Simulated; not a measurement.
## NbAu2 under changes of volume

One of the cells (16.687 Å³/atom); the others are scaled copies at fixed shape and fractional positions:

```
Au Nb
1.0
     4.61000    0.00000    0.00000
    -2.30500    3.99238    0.00000
     0.00000    0.00000    2.72000
Au Nb
2 1
Direct
  0.66667 0.33333 0.50000
  0.33333 0.66667 0.50000
  0.00000 0.00000 0.00000
```

| Quantity | Value |
| --- | --- |
| Program | unnamed code |
| Functional | PBEsol |
| Potentials or basis | all-electron LAPW, scalar-relativistic |
| Cutoff | 299 eV (chosen from the basis error) |
| Basis error allowed | 0.001 eV/atom |
| k mesh | 7 × 7 × 10 |
| Occupations | fermi-dirac, width 0.05 eV |
| Spin | no spin polarisation |

```csv
volume (Å³/atom),energy over the lowest point (meV/atom),pressure (GPa)
15.686,56.56,17.3
16.020,26.70,11.5
16.353,8.28,6.3
16.687,0.00,1.7
17.021,0.71,-2.3
17.355,9.36,-5.9
17.688,?,?
```

Problem. What does the run at 17.688 Å³/atom give?

Solution. Energy over the lowest point 25.05 meV/atom; pressure -9.1 GPa.

Worked out: A Birch-Murnaghan fit of order 3 (a polynomial in V^(-2/3)) to the other rows has its minimum at 16.82 Å³/atom with B0 = V·E''(V) = 207 GPa and B' = 5.1 at fixed shape and positions, which overstates the stiffness. It gives 25.03 meV/atom at 17.688 Å³/atom, against the run's 25.05, and -dE/dV = -9.1 GPa, against -9.1.

Energies are extrapolated to zero smearing.

The runs don't all hold the same shells in valence.

Run times: 7 timed runs behind this (PBEsol single point; inputs of 3 atoms) took 12 to 13 s of wall time each (median 12 s), on 2 threads of AMD EPYC 9R45 (Zen 5). Launch command: `dft run input.yaml --threads 2 --pin off --max-ram 8192MiB --backend cpu --events-out ev --progress --plain --runs-dir out`. The hosts were shared, so the times are rough. The program was a development build.
